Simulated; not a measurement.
Runs of the program on ScSi2. It takes space group P6/mmm (No. 191, hexagonal). The conventional cell has a = 3.660 Å, b = 3.660 Å, c = 3.870 Å, α = 90.00°, β = 90.00°, γ = 120.00°. Sc (site symmetry 6/mmm) is surrounded by 12 Si at 2.87 Å. Si (site symmetry -6m2) is surrounded by 3 Si at 2.11 Å.

```csv
level,U,cell,hubbard projectors,double counting,target pressure (GPa),gap on the mesh (eV),pressure (GPa),relaxed volume (Å³/atom)
r2SCAN,-,relaxed,-,-,-,none,0.0,(b)
r2SCAN+U,Sc d U = 8 eV,relaxed,ortho-atomic (the default),fll (the default),-,none,0.0,19.14
r2SCAN+U,Sc d U = 5 eV,relaxed,ortho-atomic (the default),fll (the default),-,none,0.0,18.08
r2SCAN,-,relaxed to 30 GPa,-,-,30,none,30.0,-
r2SCAN+U,Sc d U = 3 eV,relaxed,ortho-atomic (the default),fll (the default),-,none,0.0,(a)
r2SCAN+U,Sc d U = 4 eV,relaxed,ortho-atomic (the default),fll (the default),-,none,0.0,17.81
r2SCAN,-,relaxed to 20 GPa,-,-,20,none,20.0,-
r2SCAN+U,Sc d U = 6 eV,relaxed,ortho-atomic (the default),fll (the default),-,none,0.0,18.40
```

Alike in all rows: task relaxation of cell and atoms; potentials or basis built-in PAW; no spin polarisation; k mesh 8 × 8 × 7; cutoff (eV) 500; smearing fermi-dirac 0.05 eV.

**Question.** Estimate the missing entries.

**Answer.** (a) 17.53; (b) 16.80.

Caveats: the plane-wave basis is chosen anew once the cell has moved, so the energies of steps on either side of that aren't comparable; the PAW data sets come from PBE, with cores solved anew for the run's functional, which leaves a small shift of forces and pressure; the electronic state changed during the relaxation (some runs); the volume moved by over 15 % (some runs); U without spin polarisation on a metal has little footing (some runs); the U is typed as a test and isn't derived for this compound (some runs).

A gap of «none» marks a metal or a gap under the smearing width.

Wall time of the runs with 3 atoms in the input: r2SCAN cell relaxation (3 runs), 14 to 17 s each; r2SCAN+U cell relaxation (5 runs), 17 to 25 s each. They ran on 2 threads of Arm Neoverse V2. Launch command: `dft run input.yaml --threads 2 --pin off --max-ram 5632MiB --backend cpu --events-out ev --progress --plain --runs-dir out`. Each time covers all that its run computed. The hosts were shared, so the times are rough. The program was a development build.
